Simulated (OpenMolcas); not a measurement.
# Tc³⁺ among point charges: CASSCF and CASPT2 levels and susceptibility

How does a field of 6 point charges split the states of Tc³⁺, and what χT follows?

Program: OpenMolcas 26.06. Level of theory: state-averaged CASSCF and CASPT2, spin-orbit coupling by RASSI with atomic mean-field integrals. These are calculated values, not measurements, unless marked.

### Step 1. Starting point

```
Species                           : Tc³⁺ (technetium, Z = 43, 40 electrons)
Basis                             : ANO-RCC-VTZP [7s6p4d2f1g], 68 functions
Scalar Hamiltonian                : DKH2, point nucleus
Inactive shells                   : 1s 2s 2p 3s 3p 3d 4s 4p
Active space                      : 4 electrons in 5 orbitals (4d)
Some configurations of this space : 4d⁴
Orbitals                          : optimised for each spin and parity, averaged over all roots
```

The outer shells:

4d4
```
4d [↑ ][↑ ][↑ ][↑ ][  ]
```

The ion sits among 6 point charges of -1 e arranged as a tetragonal octahedron (D4h), 2.02 Å from the ion, with the axial distance 2.464 Å.

Each step is its own input file, run in one work folder so that later steps find the files of earlier ones. Labels, J, g values, rates, χT and fits are worked out afterwards by a script from the matrices that RASSI stores. The input lists half of the charges; inversion (Group=XYZ) makes the rest.

### Step 2. GATEWAY and SEWARD: basis and integrals

File a.inp:

```
&GATEWAY
Coord
1

Tc 0.0 0.0 0.0
Basis=ANO-RCC-VTZP
Group=XYZ
NoMove
AngMom=0.0 0.0 0.0
AMFI
XField
3 Angstrom 0
2.020000 0.000000 0.000000 -1.000000
0.000000 2.020000 0.000000 -1.000000
0.000000 0.000000 2.464400 -1.000000
&SEWARD
```

On the command line:

```console
> OMP_NUM_THREADS=1 MOLCAS_MEM=1689 MOLCAS_PROJECT=a pymolcas a.inp > a.log
```

Log:

```text
Basis set label: TC.ANO-RCC...7S6P4D2F1G.

      Electronic valence basis set:
      ------------------
      Associated Effective Charge  43.000000 au
      Associated Actual Charge     43.000000 au
      Nuclear Model: Point charge

      Shell  nPrim  nBasis  Cartesian Spherical Contaminant
         s      21       7        X
         p      18       6        X
         d      13       4                 X
         f       6       2                 X
         g       4       1                 X
                  Relativistic Douglas-Kroll-Hess integrals:
                    - DKH order of Hamiltonian: 2
                    - DKH order of Properties : 0
                  Atomic mean-field integrals
```

### Step 3. CASSCF: quintets of even parity, 5 roots

File a.inp:

```
&RASSCF
FileOrb=start.orb
Symmetry=1
Spin=5
nActEl=4 0 0
Inactive=9 9
Ras2=5 0
CIRoot=5 5 1
SDav=5
CIMx=300
Iter=120 100
PrWF=0.3
OrbListing=Nothing
MaxOrb=0
>>> COPY $Project.JobIph JOB001
```

start.orb holds the contracted functions of the basis, ordered by shell, or the orbitals of the step before.

Log, cut to the lines that bear on the results:

```text
[...]
      Number of active orbitals                  5
[...]
      Spin quantum number                      2.0
[...]
      Active orbitals                            5   0
[...]
      Number of CSFs                             5
      Number of root(s) required                 5
[...]
      Convergence after  9 iterations
[...]
      Natural orbitals and occupation numbers for root  1
      sym 1:   1.000000   1.000000   1.000000   1.000000  -0.000000
      Natural orbitals and occupation numbers for root  2
      sym 1:  -0.000000   1.000000   1.000000   1.000000   1.000000
      Natural orbitals and occupation numbers for root  3
      sym 1:   1.000000   1.000000  -0.000000   1.000000   1.000000
::    RASSCF root number  1 Total energy:  -4285.15558686
::    RASSCF root number  2 Total energy:  -4285.13170507
::    RASSCF root number  3 Total energy:  -4285.12835581
::    RASSCF root number  4 Total energy:  -4285.11880191
::    RASSCF root number  5 Total energy:  -4285.11880191
```

### Step 4. CASSCF: triplets of even parity, 45 roots

File a.inp:

```
&RASSCF
FileOrb=start.orb
Symmetry=1
Spin=3
nActEl=4 0 0
Inactive=9 9
Ras2=5 0
CIRoot=45 45 1
SDav=45
CIMx=300
Iter=120 100
PrWF=0.3
OrbListing=Nothing
MaxOrb=0
>>> COPY $Project.JobIph JOB002
```

Log, cut to the lines that bear on the results:

```text
[...]
      Number of active orbitals                  5
[...]
      Spin quantum number                      1.0
[...]
      Active orbitals                            5   0
[...]
      Number of CSFs                            45
      Number of root(s) required                45
[...]
      Convergence after  7 iterations
[...]
      Natural orbitals and occupation numbers for root  1
      sym 1:   0.996025   0.050130   0.198037   1.759533   0.996274
      Natural orbitals and occupation numbers for root  2
      sym 1:   1.759533   0.050130   0.198037   0.996025   0.996274
      Natural orbitals and occupation numbers for root  3
      sym 1:   0.998149   0.030282   0.639957   0.998149   1.333462
::    RASSCF root number  1 Total energy:  -4285.07691115
::    RASSCF root number  2 Total energy:  -4285.07691115
::    RASSCF root number  3 Total energy:  -4285.07248744
[...]
::    RASSCF root number 27 Total energy:  -4285.02246217
::    RASSCF root number 28 Total energy:  -4285.01945300
::    RASSCF root number 29 Total energy:  -4285.01306216
::    RASSCF root number 30 Total energy:  -4285.01306216
```

### Step 5. CASSCF: singlets of even parity, 50 roots

File a.inp:

```
&RASSCF
FileOrb=start.orb
Symmetry=1
Spin=1
nActEl=4 0 0
Inactive=9 9
Ras2=5 0
CIRoot=50 50 1
SDav=50
CIMx=300
Iter=120 100
PrWF=0.3
OrbListing=Nothing
MaxOrb=0
>>> COPY $Project.JobIph JOB003
```

On the command line:

```console
> OMP_NUM_THREADS=1 MOLCAS_MEM=1689 MOLCAS_PROJECT=a pymolcas a.inp > a.log
```

Log, cut to the lines that bear on the results:

```text
[...]
      Number of active orbitals                  5
[...]
      Spin quantum number                      0.0
[...]
      Active orbitals                            5   0
[...]
      Number of CSFs                            50
      Number of root(s) required                50
[...]
      Convergence after  6 iterations
[...]
      Natural orbitals and occupation numbers for root  1
      sym 1:   0.127024   1.429054   0.687587   0.327281   1.429054
      Natural orbitals and occupation numbers for root  2
      sym 1:   0.071603   1.684837   1.039522   0.248942   0.955095
      Natural orbitals and occupation numbers for root  3
      sym 1:   1.039522   0.071603   0.955095   0.248942   1.684837
::    RASSCF root number  1 Total energy:  -4285.03852716
::    RASSCF root number  2 Total energy:  -4285.03809767
::    RASSCF root number  3 Total energy:  -4285.03809767
[...]
::    RASSCF root number 27 Total energy:  -4284.97092636
::    RASSCF root number 28 Total energy:  -4284.96665728
::    RASSCF root number 29 Total energy:  -4284.96631987
::    RASSCF root number 30 Total energy:  -4284.96496935
```

### Step 6. State interaction with spin-orbit coupling

File a.inp:

```
&RASSI
NrOfJobIphs=3 5 45 50
1 2 3 4 5
1 2 3 4 5 6 7 8 9 10 11 12 13 14 15 16 17 18 19 20 21 22 23 24 25 26 27
28 29 30 31 32 33 34 35 36 37 38 39 40 41 42 43 44 45
1 2 3 4 5 6 7 8 9 10 11 12 13 14 15 16 17 18 19 20 21 22 23 24 25 26 27
28 29 30 31 32 33 34 35 36 37 38 39 40 41 42 43 44 45 46 47 48 49 50
IphNames
JOB001
JOB002
JOB003
EJob
SpinOrbit
DIPRint=1.0
SOCoupling=1000.0
Subsets=2
Property=9
'ANGMOM' 1 'ANGMOM' 2 'ANGMOM' 3 'MLTPL  1' 1 'MLTPL  1' 2 'MLTPL  1' 3
'AMFI' 1 'AMFI' 2 'AMFI' 3
SOProperty=3
'ANGMOM' 1 'ANGMOM' 2 'ANGMOM' 3
```

Log:

```text
SPIN-FREE ENERGIES:
  (Shifted by EMIN (a.u.) =      -4285.1555868600)

 SF State       Relative EMIN(au)   Rel lowest level(eV)    D:o, cm**(-1)      L_eff

     1             0.0000000000        0.0000000000              0.0000         2.0
     2             0.0238817896        0.6498566023           5241.4470         2.0
     3             0.0272310518        0.7409946686           5976.5251         2.0
     4             0.0367849457        1.0009693647           8073.3624         2.0
     5             0.0367849457        1.0009693647           8073.3624         2.0
     6             0.0786757110        2.1408751589          17267.3227         4.3
     7             0.0786757110        2.1408751589          17267.3227         4.3
     8             0.0830994187        2.2612503798          18238.2143         4.6
     9             0.0855789333        2.3287214088          18782.4048         4.8
    10             0.0928209096        2.5257856230          20371.8349         4.7
    11             0.0964951436        2.6257666225          21178.2361         4.0
    12             0.0964951436        2.6257666225          21178.2361         4.0
    13             0.0977462562        2.6598111317          21452.8235         2.9
    14             0.1004046939        2.7321509079          22036.2832         3.8
    15             0.1004046939        2.7321509079          22036.2832         3.8
    16             0.1023586199        2.7853199417          22465.1204         3.0
    17             0.1037275369        2.8225700706          22765.5629         4.5
    18             0.1088141767        2.9609845921          23881.9513         4.7
    19             0.1113361325        3.0296105043          24435.4566         3.9
    20             0.1113361325        3.0296105043          24435.4566         3.9
    21             0.1123001585        3.0558429884          24647.0359         3.7
    22             0.1150861668        3.1316541376          25258.4940         4.2
    51             0.1170596962        3.1853566071          25691.6337         5.7
    52             0.1174891870        3.1970436467          25785.8960         5.5
    53             0.1174891870        3.1970436467          25785.8960         5.5
    23             0.1190512257        3.2395488849          26128.7239         4.2
    24             0.1190512257        3.2395488849          26128.7239         4.2
    54             0.1209338303        3.2907771661          26541.9078         5.8
    26             0.1209579290        3.2914329262          26547.1969         3.9
    25             0.1209579290        3.2914329262          26547.1969         3.9
    27             0.1214232403        3.3040946920          26649.3209         3.9
    28             0.1244809605        3.3872994966          27320.4129         4.0
    29             0.1280595931        3.4846790490          28105.8320         3.2
    55             0.1281975711        3.4884336233          28136.1147         4.6
    31             0.1311148001        3.5678154679          28776.3724         3.7
    30             0.1311148001        3.5678154679          28776.3724         3.7
    56             0.1321658366        3.5964156287          29007.0483         4.2
    57             0.1323526723        3.6014996860          29048.0540         4.7
    58             0.1323526723        3.6014996860          29048.0540         4.7
    32             0.1331246904        3.6225073693          29217.4924         3.7
Eigenvalues of complex Hamiltonian:
   -----------------------------------
  (Shifted by EMIN (a.u.) =      -4285.1555868600)

 SO State       Relative EMIN(au)   Rel lowest level(eV)    D:o, cm**(-1)     J-value

     1            -0.0017824832        0.0000000000              0.0000         1.5
     2            -0.0017572917        0.0006854942              5.5289         1.5
     3            -0.0009858438        0.0216776616            174.8421         2.1
     4            -0.0009858438        0.0216776615            174.8421         2.1
     5            -0.0007148957        0.0290505342            234.3084         2.2
     6             0.0226935226        0.6660260479           5371.8624         2.0
     7             0.0228767557        0.6710120724           5412.0774         1.8
     8             0.0228767557        0.6710120724           5412.0774         1.8
     9             0.0232659270        0.6816019653           5497.4906         1.3
    10             0.0237468877        0.6946895715           5603.0493         1.5
    11             0.0246632271        0.7196244373           5804.1625         2.0
    12             0.0247575761        0.7221918030           5824.8697         2.0
    13             0.0247575761        0.7221918030           5824.8697         2.0
    14             0.0260270118        0.7567349089           6103.4787         2.0
    15             0.0261521135        0.7601391007           6130.9353         2.1
    16             0.0345554113        0.9888044822           7975.2460         2.5
    17             0.0345554113        0.9888044822           7975.2460         2.5
    18             0.0353086151        1.0093002005           8140.5551         2.8
    19             0.0369481497        1.0539142106           8500.3914         3.7
    20             0.0373504148        1.0648604013           8588.6784         3.5
    21             0.0373504148        1.0648604013           8588.6784         3.5
    22             0.0378477234        1.0783928592           8697.8250         3.1
    23             0.0380662502        1.0843392754           8745.7861         3.2
    24             0.0384539155        1.0948881865           8830.8688         2.3
    25             0.0384539155        1.0948881865           8830.8688         2.3
    26             0.0750954920        2.0919562760          16872.7653         3.3
    27             0.0768165373        2.1387883058          17250.4911         3.6
    28             0.0773049383        2.1520783740          17357.6827         3.5
    29             0.0773049383        2.1520783740          17357.6827         3.5
    30             0.0778705992        2.1674707908          17481.8309         3.8
    31             0.0784505160        2.1832511305          17609.1079         3.8
    32             0.0819156657        2.2775426582          18369.6204         4.0
    33             0.0819156657        2.2775426580          18369.6204         4.0
    34             0.0825593496        2.2950581884          18510.8927         3.7
    35             0.0841909148        2.3394553400          18868.9798         4.4
    36             0.0841909148        2.3394553397          18868.9798         4.4
    37             0.0848144299        2.3564220491          19005.8256         4.6
    38             0.0898059039        2.4922469766          20101.3275         2.8
    39             0.0909559792        2.5235421193          20353.7398         3.3
    40             0.0909559792        2.5235421193          20353.7398         3.3
    41             0.0918095845        2.5467699023          20541.0845         3.5
Weights of the five most important spin-orbit-free states for each spin-orbit state.

 SO State  Total energy (au)           Spin-free states, spin, and weights
 -------------------------------------------------------------------------------------------------------
    1        -0.001782       1 2.0  0.9536    2 2.0  0.0339    5 2.0  0.0017    4 2.0  0.0017    6 1.0  0.0014
    2        -0.001757       1 2.0  0.9550    2 2.0  0.0337    4 2.0  0.0014    5 2.0  0.0014    6 1.0  0.0013
    3        -0.000986       1 2.0  0.9804    2 2.0  0.0092    4 2.0  0.0033    5 2.0  0.0014   20 1.0  0.0009
    4        -0.000986       1 2.0  0.9804    2 2.0  0.0092    5 2.0  0.0033    4 2.0  0.0014   19 1.0  0.0009
    5        -0.000715       1 2.0  0.9902    4 2.0  0.0026    5 2.0  0.0026   21 1.0  0.0008   32 1.0  0.0004
    6         0.022694       2 2.0  0.9266    3 2.0  0.0267    4 2.0  0.0201    5 2.0  0.0201   16 1.0  0.0024
    7         0.022877       2 2.0  0.8620    3 2.0  0.0701    4 2.0  0.0316    5 2.0  0.0177    1 2.0  0.0106
    8         0.022877       2 2.0  0.8620    3 2.0  0.0701    5 2.0  0.0316    4 2.0  0.0177    1 2.0  0.0106
    9         0.023266       2 2.0  0.5853    3 2.0  0.2763    4 2.0  0.0473    5 2.0  0.0473    1 2.0  0.0308
   10         0.023747       2 2.0  0.9428    1 2.0  0.0359    5 2.0  0.0063    4 2.0  0.0063   26 1.0  0.0012
   11         0.024663       3 2.0  0.5490    2 2.0  0.3628    4 2.0  0.0362    5 2.0  0.0362    1 2.0  0.0066
   12         0.024758       3 2.0  0.7725    2 2.0  0.0980    5 2.0  0.0599    4 2.0  0.0596   13 1.0  0.0044
```

These steps: 33 s of run time, 1 thread, shared host.

States without spin-orbit coupling:

| state | degeneracy | E (cm-1) | free-ion L (%) |
| --- | --- | --- | --- |
| 5B1 | 1 | 0 | D (100) |
| 5B2 | 1 | 5241 | D (100) |
| 5A1 | 1 | 5977 | D (100) |
| 5E | 2 | 8073 | D (100) |
| 3E | 2 | 17267 | H (61) |
| 3A2 | 1 | 18238 | H (78) |
| 3B1 | 1 | 18782 | H (82) |
| 3A1 | 1 | 20372 | H (71) |
| 3E | 2 | 21178 | H (47) |
| 3A2 | 1 | 21453 | P (53) |
| 3E | 2 | 22036 | H (52) |
| 3B1 | 1 | 22465 | F (72) |
| 3B2 | 1 | 22766 | H (74) |
| 3A2 | 1 | 23882 | H (71) |
| 3E | 2 | 24435 | H (42) |
| 3B2 | 1 | 24647 | F (55) |
| 3A1 | 1 | 25258 | G (69) |
| 1A1 | 1 | 25692 | I (87) |
| 1E | 2 | 25786 | I (72) |
| 3E | 2 | 26129 | G (56) |
| 1B1 | 1 | 26542 | I (89) |
| 3E | 2 | 26547 | F (58) |
| 3B1 | 1 | 26649 | G (58) |
| 3A1 | 1 | 27320 | G (99) |

With spin-orbit coupling:

```
E (cm-1)  Degeneracy  Label  2S+1               g
     0.0           1     A1     5                
     5.5           1     A2     5                
   174.8           2      E     5  0.00 0.00 3.22
   234.3           1     B1     5                
    5372           1     B2     5                
    5412           2      E     5  0.00 0.00 3.98
    5497           1     A1     5                
    5603           1     A2     5                
    5804           1     A1     5                
    5825           2      E     5  0.00 0.00 3.24
    6103           1     B1     5                
    6131           1     B2     5                
    7975           2      E     5  0.00 0.00 5.56
    8141           1     A2     5                
    8500           1     A1     5                
    8589           2      E     5  0.00 0.00 2.27
    8698           1     B1     5                
    8746           1     B2     5                
    8831           2      E     5  0.00 0.00 9.88
   16873           1     A1     3                
   17250           1     A2     3                
   17358           2      E     3  0.00 0.00 2.38
   17482           1     B2     3                
   17609           1     B1     3
```

The table of states holds 24 of 76 computed; the rest, higher up, is left out. Principal g values are given for doublets only; a zero marks a field direction without first-order Zeeman splitting.

Powder χT (cm³ K/mol): 0.66 at 2 K, 1.14 at 5 K, 1.34 at 10 K, 1.46 at 20 K, 1.71 at 50 K, 2.01 at 100 K, 2.20 at 150 K, 2.30 at 200 K, 2.37 at 250 K, 2.42 at 300 K.

(Part 1 of 2 ends here.)

Cost: of two timed runs behind this, the shorter needed 25 s of wall time and the longer 33 s, on one thread (processor not recorded).
